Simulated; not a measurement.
# BaAlGe: single points about a listed cell, part 2 of 2

Aim: see how energy, forces, stress and gap of BaAlGe answer to moves of single atoms, random distortions, further strains and shifts, other functionals. Nothing is relaxed unless a step says so.

DFT PBEsol, scalar-relativistic, plane waves, PAW. The steps go on from the part before.

### Step 5. Random moves and strain, cell strained

The change: strain xx, yy, zz, yz, xz, xy = -3.4, -4.2, -2.6, +0.5, -1.0, +0.1 %; atoms moved by 0.15 Å root mean square, at most 0.19 Å.

input.yaml reads:

```yaml
crystal:
  lattice:
    - [4.2049324874, 0.0032209364, -0.0435261677]
    - [-2.099676831, 3.6104905793, 0.041477447]
    - [-0.052277673, 0.027341223, 5.0897019656]
  atoms:
    - { symbol: Ba, position: [-0.0276948099, -0.0271629216, 0.0211524335] }
    - { symbol: Al, position: [0.6744798664, 0.3272210757, 0.5066376329] }
    - { symbol: Ge, position: [0.353212646, 0.6999418458, 0.4722099337] }
basis:
  ecutwfc: 420
kpoints:
  mp_grid: { grid: [10, 10, 8] }
hamiltonian:
  xc: pbesol
scf:
  occupations: { method: gaussian, width: 0.1 }
output:
  forces: true
  stress: true
  eigenvalues: true
  populations: true
```

The run is started by

```
> dft run input.yaml --threads 1 --pin off --max-ram 1331MiB --backend cpu --events-out ev --progress --plain --runs-dir out
```

The log of the run, cut to the lines that bear on the results:

```text
Warning: RAYON_NUM_THREADS=1 ignored (pool sized by the plan → 1); use --threads N
[...]
Pseudopotentials: kind: paw
Pseudopotential: Ba, paw, valence charge 10, recommended cutoff 420 eV (normal), Ba.paw
Pseudopotential: Al, paw, valence charge 3, recommended cutoff 420 eV (normal), Al.paw
Pseudopotential: Ge, paw, valence charge 14, recommended cutoff 420 eV (normal), Ge.paw
Functional definition: PBEsol
[...]
Crystal: 3 atoms, lattice volume = 77.295 Å³
Basis set: ecut = 420 eV, 1489 PW (Γ), exchange–correlation on 60×60×72 points (8 copies of the dense FFT grid, shifted against one another)
Bands: 18, of which v1, the nominal top of the filled ones, is band 14 counted from 1 (13 counted from 0)
Symmetry: 1 space group operations
Space group: P1 (ITA 1), of the structure as read, at distance tolerance 4.3e-5 Å
k-points: 404 of 800 (time reversal used)
[...]
SCF converged after 7 iterations
Free energy (F): -10641.840159 eV
[...]
E sigma→0 (E₀):  -10641.835487 eV
Entropy (-TS):   -0.009343 eV (-3.114 meV/atom)
Fermi energy:    8.998388 eV
[...]
--- Forces (eV/Å), atoms counted from 1 ---
  atom   1  Ba     0.21899463     0.43748024    -0.66275652
  atom   2  Al    -0.31198654     1.65883580     0.36701713
  atom   3  Ge     0.09298596    -2.09632367     0.29574109
[...]
--- Stress (GPa, compression-positive) ---
        3.349750       0.004097       0.483735
        0.004096      10.276657      -0.516195
        0.483735      -0.516196       2.545799
  P = ⅓ Tr σ = 5.3907 GPa (53.907 kbar)
--- Band table (eV; the first three rows and the last of 404) ---
  k-point 0: bands = ["-18.5817", "-15.1105", "-15.0966", "-15.0616", "-15.0599", "-15.0516", "-4.0542", "-3.5381", "-3.5235", "-1.1699", "7.4336", "7.6457", "8.2103", "8.5433", "9.8456", "11.3835", "12.4207", "12.8721"]
[...]
--- Löwdin populations: 3 sites ---
  site symbol       q [e]
     0     Ba      8.2654
     1     Al      3.4637
     2     Ge     14.8491
  spilling = 0.015622 (of n_electrons = 27.000000)
```

Run time: 46 s. Hardware: 1 thread of an x86-64 CPU, shared host; peak memory 0.94 GiB.

Site by site:

```csv
atom,Löwdin electrons
Ba1,8.27
Al2,3.46
Ge3,14.85
```

The Löwdin counts miss 0.42 of the 27 electrons, which the atomic orbitals do not span, so they are no charges.

### Step 6. A change within a subgroup

Against the listed cell: strain xx, yy, zz, yz, xz, xy = +0.7, +0.7, +9.7, +0.0, +0.0, +0.0 %; atoms moved by 0.25 Å root mean square, at most 0.35 Å.

input.yaml reads:

```yaml
crystal:
  lattice:
    - [4.3844779294, 0.0, 0.0]
    - [-2.1922389647, 3.7970692691, 0.0]
    - [0.0, 0.0, 5.7365336136]
  atoms:
    - { symbol: Ba, position: [0.0, 0.0, 0.0281592028] }
    - { symbol: Al, position: [0.66666667, 0.33333333, 0.4326696032] }
    - { symbol: Ge, position: [0.33333333, 0.66666667, 0.539171194] }
basis:
  ecutwfc: 420
kpoints:
  mp_grid: { grid: [12, 12, 8] }
hamiltonian:
  xc: pbesol
scf:
  occupations: { method: gaussian, width: 0.1 }
output:
  forces: true
  stress: true
  eigenvalues: true
```

The run is started by

```
> dft run input.yaml --threads 1 --pin off --max-ram 1331MiB --backend cpu --events-out ev --progress --plain --runs-dir out
```

The log of the run, cut to the lines that bear on the results:

```text
Warning: RAYON_NUM_THREADS=1 ignored (pool sized by the plan → 1); use --threads N
[...]
Pseudopotentials: kind: paw
Pseudopotential: Ba, paw, valence charge 10, recommended cutoff 420 eV (normal), Ba.paw
Pseudopotential: Al, paw, valence charge 3, recommended cutoff 420 eV (normal), Al.paw
Pseudopotential: Ge, paw, valence charge 14, recommended cutoff 420 eV (normal), Ge.paw
Functional definition: PBEsol
[...]
Crystal: 3 atoms, lattice volume = 95.503 Å³
Basis set: ecut = 420 eV, 1861 PW (Γ), exchange–correlation on 60×60×80 points (8 copies of the dense FFT grid, shifted against one another)
Bands: 18, of which v1, the nominal top of the filled ones, is band 14 counted from 1 (13 counted from 0)
Symmetry: 6 space group operations
Space group: P3m1 (ITA 156), of the structure as read, at distance tolerance 4.6e-5 Å
k-points: 131 of 1152 (time reversal used)
[...]
SCF iter   8: F=-10641.737229 eV  HF=-10641.737229 eV  |F-HF|=9.89e-9  |Δ(HF+E_count)|=   2.96e-8  Δρ=2.66e-6  dr2=1.10e-8  ethr=3.70e-10  ⟨swp⟩=5.7  Hψ=11101  notcnv=0
[...]
SCF converged after 8 iterations
Free energy (F): -10641.737229 eV
[...]
E sigma→0 (E₀):  -10641.731917 eV
Entropy (-TS):   -0.010622 eV (-3.541 meV/atom)
Fermi energy:    6.722007 eV
[...]
--- Forces (eV/Å), atoms counted from 1 ---
  atom   1  Ba     0.00000000    -0.00000000    -0.56370291
  atom   2  Al     0.00000000     0.00000000     0.77482061
  atom   3  Ge     0.00000000    -0.00000000    -0.21115944
[...]
--- Stress (GPa, compression-positive) ---
       -2.508784       0.000000       0.000000
        0.000000      -2.508784      -0.000000
        0.000000      -0.000000      -6.184512
  P = ⅓ Tr σ = -3.7340 GPa (-37.340 kbar)
--- Band table (eV; the first three rows and the last of 131) ---
  k-point 0: bands = ["-21.3778", "-17.1138", "-17.1061", "-17.1061", "-17.0935", "-17.0935", "-6.6266", "-6.3715", "-6.3715", "-2.4320", "4.7254", "6.0306", "6.3743", "6.3743", "7.5910", "9.4250", "9.4250", "10.2278"]
[...]
```

Wall time 22 s (1 thread of an x86-64 CPU, shared host); peak memory 0.61 GiB.

Sizes of the forces (eV/Å): Ba1 0.56, Al2 0.77, Ge3 0.21.

### Step 7. A distortion of lower symmetry

What differs from the listed cell: strain xx, yy, zz, yz, xz, xy = -0.6, -0.6, +8.4, +0.0, +0.0, +0.0 %; atoms moved by 0.06 Å root mean square, at most 0.08 Å.

input.yaml reads:

```yaml
crystal:
  lattice:
    - [4.3271974926, 0.0, 0.0]
    - [-2.1635987463, 3.7474629558, 0.0]
    - [0.0, 0.0, 5.667736196]
  atoms:
    - { symbol: Ba, position: [0.0, 0.0, -0.0065746149] }
    - { symbol: Al, position: [0.66666667, 0.33333333, 0.5161391224] }
    - { symbol: Ge, position: [0.33333333, 0.66666667, 0.4904354925] }
basis:
  ecutwfc: 420
kpoints:
  mp_grid: { grid: [12, 12, 8] }
hamiltonian:
  xc: pbesol
scf:
  occupations: { method: gaussian, width: 0.1 }
output:
  forces: true
  stress: true
  eigenvalues: true
```

The run is started by

```
> dft run input.yaml --threads 1 --pin off --max-ram 1331MiB --backend cpu --events-out ev --progress --plain --runs-dir out
```

The log of the run, cut to the lines that bear on the results:

```text
Warning: RAYON_NUM_THREADS=1 ignored (pool sized by the plan → 1); use --threads N
[...]
Pseudopotentials: kind: paw
Pseudopotential: Ba, paw, valence charge 10, recommended cutoff 420 eV (normal), Ba.paw
Pseudopotential: Al, paw, valence charge 3, recommended cutoff 420 eV (normal), Al.paw
Pseudopotential: Ge, paw, valence charge 14, recommended cutoff 420 eV (normal), Ge.paw
Functional definition: PBEsol
[...]
Crystal: 3 atoms, lattice volume = 91.908 Å³
Basis set: ecut = 420 eV, 1801 PW (Γ), exchange–correlation on 60×60×80 points (8 copies of the dense FFT grid, shifted against one another)
Bands: 18, of which v1, the nominal top of the filled ones, is band 14 counted from 1 (13 counted from 0)
Symmetry: 6 space group operations
Space group: P3m1 (ITA 156), of the structure as read, at distance tolerance 4.5e-5 Å
k-points: 131 of 1152 (time reversal used)
[...]
SCF iter   8: F=-10641.949630 eV  HF=-10641.949630 eV  |F-HF|=2.85e-9  |Δ(HF+E_count)|=   3.89e-9  Δρ=2.64e-6  dr2=1.27e-8  ethr=3.70e-10  ⟨swp⟩=6.2  Hψ=12016  notcnv=0
[...]
SCF converged after 8 iterations
Free energy (F): -10641.949630 eV
[...]
E sigma→0 (E₀):  -10641.945148 eV
Entropy (-TS):   -0.008963 eV (-2.988 meV/atom)
Fermi energy:    7.328159 eV
[...]
--- Forces (eV/Å), atoms counted from 1 ---
  atom   1  Ba     0.00000000    -0.00000000     0.11756345
  atom   2  Al     0.00000000     0.00000000    -0.06269917
  atom   3  Ge     0.00000000    -0.00000000    -0.05486693
[...]
--- Stress (GPa, compression-positive) ---
       -1.429695       0.000000       0.000000
        0.000000      -1.429695       0.000000
        0.000000       0.000000      -6.252624
  P = ⅓ Tr σ = -3.0373 GPa (-30.373 kbar)
--- Band table (eV; the first three rows and the last of 131) ---
  k-point 0: bands = ["-20.8990", "-16.7985", "-16.7985", "-16.7947", "-16.7812", "-16.7812", "-6.1452", "-5.8606", "-5.8606", "-2.4287", "5.4746", "6.4736", "6.5063", "6.5063", "7.8320", "10.0488", "10.0488", "10.7663"]
[...]
```

Wall time 20 s (1 thread of an x86-64 CPU, shared host); peak memory 0.61 GiB.

Sizes of the forces (eV/Å): Ba1 0.12, Al2 0.06, Ge3 0.05.

### Step 8. A single atom displaced

What differs from the listed cell: atom 2 (Al) moved by 0.09 Å.

input.yaml reads:

```yaml
crystal:
  lattice:
    - [4.3526167746, 0.0, 0.0]
    - [-2.1763083873, 3.7694766997, 0.0]
    - [0.0, 0.0, 5.2277673]
  atoms:
    - { symbol: Ba, position: [0.0, 0.0, 0.0] }
    - { symbol: Al, position: [0.66666667, 0.33333333, 0.5172157625] }
    - { symbol: Ge, position: [0.33333333, 0.66666667, 0.5] }
basis:
  ecutwfc: 420
kpoints:
  mp_grid: { grid: [12, 12, 8] }
hamiltonian:
  xc: pbesol
scf:
  occupations: { method: gaussian, width: 0.1 }
output:
  forces: true
  stress: true
  eigenvalues: true
```

The run is started by

```
> dft run input.yaml --threads 1 --pin off --max-ram 1331MiB --backend cpu --events-out ev --progress --plain --runs-dir out
```

The log of the run, cut to the lines that bear on the results:

```text
Warning: RAYON_NUM_THREADS=1 ignored (pool sized by the plan → 1); use --threads N
[...]
Pseudopotentials: kind: paw
Pseudopotential: Ba, paw, valence charge 10, recommended cutoff 420 eV (normal), Ba.paw
Pseudopotential: Al, paw, valence charge 3, recommended cutoff 420 eV (normal), Al.paw
Pseudopotential: Ge, paw, valence charge 14, recommended cutoff 420 eV (normal), Ge.paw
Functional definition: PBEsol
[...]
Crystal: 3 atoms, lattice volume = 85.772 Å³
Basis set: ecut = 420 eV, 1691 PW (Γ), exchange–correlation on 60×60×72 points (8 copies of the dense FFT grid, shifted against one another)
Bands: 18, of which v1, the nominal top of the filled ones, is band 14 counted from 1 (13 counted from 0)
Symmetry: 6 space group operations
Space group: P3m1 (ITA 156), of the structure as read, at distance tolerance 4.4e-5 Å
k-points: 131 of 1152 (time reversal used)
[...]
SCF iter   8: F=-10642.139141 eV  HF=-10642.139141 eV  |F-HF|=1.93e-9  |Δ(HF+E_count)|=   4.37e-9  Δρ=2.22e-6  dr2=9.03e-9  ethr=3.70e-10  ⟨swp⟩=5.7  Hψ=11576  notcnv=0
[...]
SCF converged after 8 iterations
Free energy (F): -10642.139141 eV
[...]
E sigma→0 (E₀):  -10642.135507 eV
Entropy (-TS):   -0.007266 eV (-2.422 meV/atom)
Fermi energy:    7.937610 eV
[...]
--- Forces (eV/Å), atoms counted from 1 ---
  atom   1  Ba    -0.00000000    -0.00000000     0.13816897
  atom   2  Al     0.00000000     0.00000000    -0.10004097
  atom   3  Ge    -0.00000000    -0.00000000    -0.03812822
[...]
--- Stress (GPa, compression-positive) ---
       -1.184327      -0.000000       0.000000
       -0.000000      -1.184327       0.000000
        0.000000       0.000000      -2.217964
  P = ⅓ Tr σ = -1.5289 GPa (-15.289 kbar)
--- Band table (eV; the first three rows and the last of 131) ---
  k-point 0: bands = ["-19.9033", "-16.2257", "-16.2257", "-16.1991", "-16.1925", "-16.1925", "-5.2344", "-4.9011", "-4.9011", "-1.8884", "6.4658", "6.8544", "6.8544", "7.3270", "8.2446", "10.6516", "10.6516", "11.7749"]
[...]
```

It took 20 s on 1 thread of an x86-64 CPU, shared host; peak memory 0.65 GiB.

Sizes of the forces (eV/Å): Ba1 0.14, Al2 0.10, Ge3 0.04.

### Step 9. Results

What follows sums up all 2 parts.

```
step                                             case  energy (meV/atom)  pressure (GPa)  largest force (eV/Å)  gap on the mesh (eV)
   2  another functional, on a distorted cell: r2SCAN                n/a             3.0                  0.00                  0.00
   3           random moves and strain, cell strained               +0.0             1.1                  1.97                  0.00
   4             a distortion that keeps the symmetry             -25.6*            -4.8                  0.00                  0.00
   5           random moves and strain, cell strained              +12.5             5.4                  2.12                  0.00
   6                       a change within a subgroup             +47.1*            -3.7                  0.77                  0.00
   7                   a distortion of lower symmetry             -24.0*            -3.0                  0.12                  0.00
   8                          a single atom displaced             -87.5*            -1.5                  0.14                  0.00
```

Energies are counted from step 3, with the smearing taken to zero; a star marks another k mesh, which can shift energies by itself, so starred rows don't rank against the others. Other atoms or functionals have another zero of energy (n/a). A gap of 0.00 means none on the mesh at this level.

**Reading.** Among the distorted cells of the listed formula and level the largest force, 2.12 eV/Å, acts on Ge3 in step 5. The distorted cells of the listed formula and level show no gap on the mesh.
